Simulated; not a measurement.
**C₃HF₅: reading failed and doubtful runs**

3 inputs were typed for C₃HF₅. Each is run as it stands; the log then has to tell whether the result can be used.

Program: an electronic-structure code, Gaussian basis. Level of theory: the settings change from run to run. These are calculated values, not measurements.

### Step 1. The geometry

The structure was relaxed beforehand with PBE0-D4 in a triple-zeta def2 set.

SMILES `FC(F)=C(F)C(F)F`, 9 atoms, charge 0, spin multiplicity 1.

Atoms are counted from 1 here; the program's logs count them from 0.

Bond lengths: F1–C2 1.310 Å, C2–F3 1.302 Å, C2–C4 1.325 Å, C4–F5 1.330 Å, C4–C6 1.485 Å, C6–F7 1.355 Å, C6–F8 1.355 Å, C6–H9 1.093 Å. Angles: F1–C2–F3 112.0°, F1–C2–C4 123.7°, F3–C2–C4 124.3°, C2–C4–F5 119.7°, C2–C4–C6 123.9°, F5–C4–C6 116.3°, C4–C6–F7 110.2°, C4–C6–F8 110.2°, C4–C6–H9 111.7°, F7–C6–F8 106.9°, F7–C6–H9 108.9°, F8–C6–H9 108.9°.

### Step 2. Attempt 1

The input, in.yaml:

```yaml
crystal:
  periodic: [true, true, true]
  atoms:
    - {symbol: F, position_ang: [-0.703176, -1.903788, -0.455190]}
    - {symbol: C, position_ang: [-0.628615, -0.713268, -0.996424]}
    - {symbol: F, position_ang: [-1.157646, -0.684071, -2.186002]}
    - {symbol: C, position_ang: [-0.078242, 0.333064, -0.397742]}
    - {symbol: F, position_ang: [-0.045086, 1.507083, -1.020908]}
    - {symbol: C, position_ang: [0.522786, 0.290470, 0.959336]}
    - {symbol: F, position_ang: [1.825973, 0.657536, 0.904846]}
    - {symbol: F, position_ang: [-0.101947, 1.173959, 1.774905]}
    - {symbol: H, position_ang: [0.454451, -0.707184, 1.400078]}
basis:
  gaussian: {orbitals: cc-pVTZ}
hamiltonian: {xc: {name: B97M-V}}
output: {forces: true}
```

Run with:

```console
dft run in.yaml --threads 4 --pin off --events-out ev --progress --plain --max-ram 11315MiB
```

The program printed:

```text
Error: YAML parse error: error: line 2 column 3: crystal: missing field `lattice` (a structure is typed as `lattice` and `atoms`, a molecule's as `atoms` in Å alone, or read from a run's directory, `checkpoint`)
 --> <input>:2:3
  |
1 | crystal:
2 |   periodic: [true, true, true]
  |   ^ crystal: missing field `lattice` (a structure is typed as `lattice` and `atoms`, a molecule's as `atoms` in Å alone, or read from a run's directory, `checkpoint`)
3 |   atoms:
4 |     - {symbol: F, position_ang: [-0.703176, -1.903788, -0.455190]}
  |
```

Wall time 0.05 s (4 threads of AMD EPYC 9R45, shared host).

What is wrong: Refused before any calculation. The molecule is marked periodic without a cell. Fix: set periodic to false, or give a lattice.

### Step 3. Attempt 2

The input, in.yaml:

```yaml
crystal:
  periodic: [false, false, false]
  atoms:
    - {symbol: D, position_ang: [-0.703176, -1.903788, -0.455190]}
    - {symbol: C, position_ang: [-0.628615, -0.713268, -0.996424]}
    - {symbol: F, position_ang: [-1.157646, -0.684071, -2.186002]}
    - {symbol: C, position_ang: [-0.078242, 0.333064, -0.397742]}
    - {symbol: F, position_ang: [-0.045086, 1.507083, -1.020908]}
    - {symbol: C, position_ang: [0.522786, 0.290470, 0.959336]}
    - {symbol: F, position_ang: [1.825973, 0.657536, 0.904846]}
    - {symbol: F, position_ang: [-0.101947, 1.173959, 1.774905]}
    - {symbol: H, position_ang: [0.454451, -0.707184, 1.400078]}
basis:
  gaussian: {orbitals: def2-SVPD}
magnetization: {spin_polarized: true, initial_magnetization: 2}
hamiltonian: {xc: {name: PBE0}, dispersion: d3bj}
scf: {lower_state_search: full}
output: {forces: true}
```

Same command.

The program printed:

```text
Error: YAML parse error: error: line 4 column 16: `D` is not an element symbol (H … Og, case-exact)
 --> <input>:4:16
  |
2 |   periodic: [false, false, false]
3 |   atoms:
4 |     - {symbol: D, position_ang: [-0.703176, -1.903788, -0.455190]}
  |                ^ `D` is not an element symbol (H … Og, case-exact)
5 |     - {symbol: C, position_ang: [-0.628615, -0.713268, -0.996424]}
6 |     - {symbol: F, position_ang: [-1.157646, -0.684071, -2.186002]}
  |
```

Wall time 0.05 s (4 threads of AMD EPYC 9R45, shared host).

**Diagnosis.** Refused before any calculation. An element symbol is wrong. It also asks for charge 0 and multiplicity 3, another species or state than the molecule above. Fix: correct the symbol, and set charge and spin to those of the species named.

### Step 4. Attempt 3

The input, in.yaml:

```yaml
crystal:
  periodic: [false, false, false]
  atoms:
    - {symbol: F, position_ang: [-0.703176, -1.903788, -0.455190]}
    - {symbol: C, position_ang: [-0.628615, -0.713268, -0.996424]}
    - {symbol: F, position_ang: [-1.157646, -0.684071, -2.186002]}
    - {symbol: C, position_ang: [-0.045086, 1.807083, -0.720908]}
    - {symbol: F, position_ang: [-0.045086, 1.507083, -1.020908]}
    - {symbol: C, position_ang: [0.522786, 0.290470, 0.959336]}
    - {symbol: F, position_ang: [1.825973, 0.657536, 0.904846]}
    - {symbol: F, position_ang: [-0.101947, 1.173959, 1.774905]}
    - {symbol: H, position_ang: [0.454451, -0.707184, 1.400078]}
basis:
  gaussian: {orbitals: def2-mTZVPP, fitting: {mean_field: cc-pVTZ-jkfit}, nuclear_model: gaussian}
hamiltonian: {xc: {name: SPW92}}
output: {forces: true}
```

Same command.

The program printed, cut to the lines that bear on the results:

```text
Functional definition: SPW92
  name "SPW92"
  cite "Dirac, Proc. Camb. Phil. Soc. 26, 376 (1930) doi:10.1017/S0305004100016108"
  cite "Slater, Phys. Rev. 81, 385 (1951) doi:10.1103/PhysRev.81.385"
  cite "Perdew & Wang, Phys. Rev. B 45, 13244 (1992) doi:10.1103/PhysRevB.45.13244"
[...]
662 factors; integrals over basis functions are off by at most 2.4e-1 eV
[...]
mean field -16327.94542892 eV, -600.0409270338 hartree, gradient 8.4e-5 eV, S^2 0.000000; 1 other end points of the search recorded, 0 dependent functions left out
[...]
reference -16327.94545722 eV, -600.0409280740 hartree; 32, 32 occupied and 150, 150 virtual orbitals, 662 factors
Total energy: -16327.94545722 eV, -600.0409280740 hartree
Atom 0 at    -0.703176    -1.903788    -0.455190 Å, force     0.391978    -0.586170    -0.999942 eV/Å
Atom 1 at    -0.628615    -0.713268    -0.996424 Å, force    -2.905829     2.498708     2.601641 eV/Å
Atom 2 at    -1.157646    -0.684071    -2.186002 Å, force     0.393382    -1.882204    -2.639021 eV/Å
Atom 3 at    -0.045086     1.807083    -0.720908 Å, force    -1.038654  1269.809962  1270.100034 eV/Å
Atom 4 at    -0.045086     1.507083    -1.020908 Å, force     0.954942 -1270.218496 -1270.066458 eV/Å
Atom 5 at     0.522786     0.290470     0.959336 Å, force     1.167851     0.056340    -0.547731 eV/Å
Atom 6 at     1.825973     0.657536     0.904846 Å, force     1.790766     0.379876     0.646955 eV/Å
Atom 7 at    -0.101947     1.173959     1.774905 Å, force    -0.611873     0.389606     0.613277 eV/Å
Atom 8 at     0.454451    -0.707184     1.400078 Å, force    -0.142563    -0.447622     0.291244 eV/Å
Dipole moment:    -0.016067     0.539707    -0.877362 e Å
```

Wall time 0.7 s (4 threads of AMD EPYC 9R45, shared host).

What is wrong: The run converged, but a converged run isn't a right one. One atom was put on top of another. The shortest distance is 0.42 Å (C4–F5), against 1.09 Å in the relaxed molecule. Its energy is no property of the relaxed molecule. Fix: restore the atom's position.

### Step 5. How the tries ended

| attempt | level | ended | cause | time |
| --- | --- | --- | --- | --- |
| 1 | B97M-V/cc-pVTZ | refused | the molecule is marked periodic without a cell | 0.05 s |
| 2 | PBE0/def2-SVPD | refused | an element symbol is wrong | 0.05 s |
| 3 | SPW92/def2-mTZVPP | converged | one atom was put on top of another | 0.7 s |

In words: 2 refused, 1 converged. A refusal costs next to no computing time. The dangerous case is the input that converges on a wrong geometry, charge, spin, basis or grid: often only a look at the input shows it.
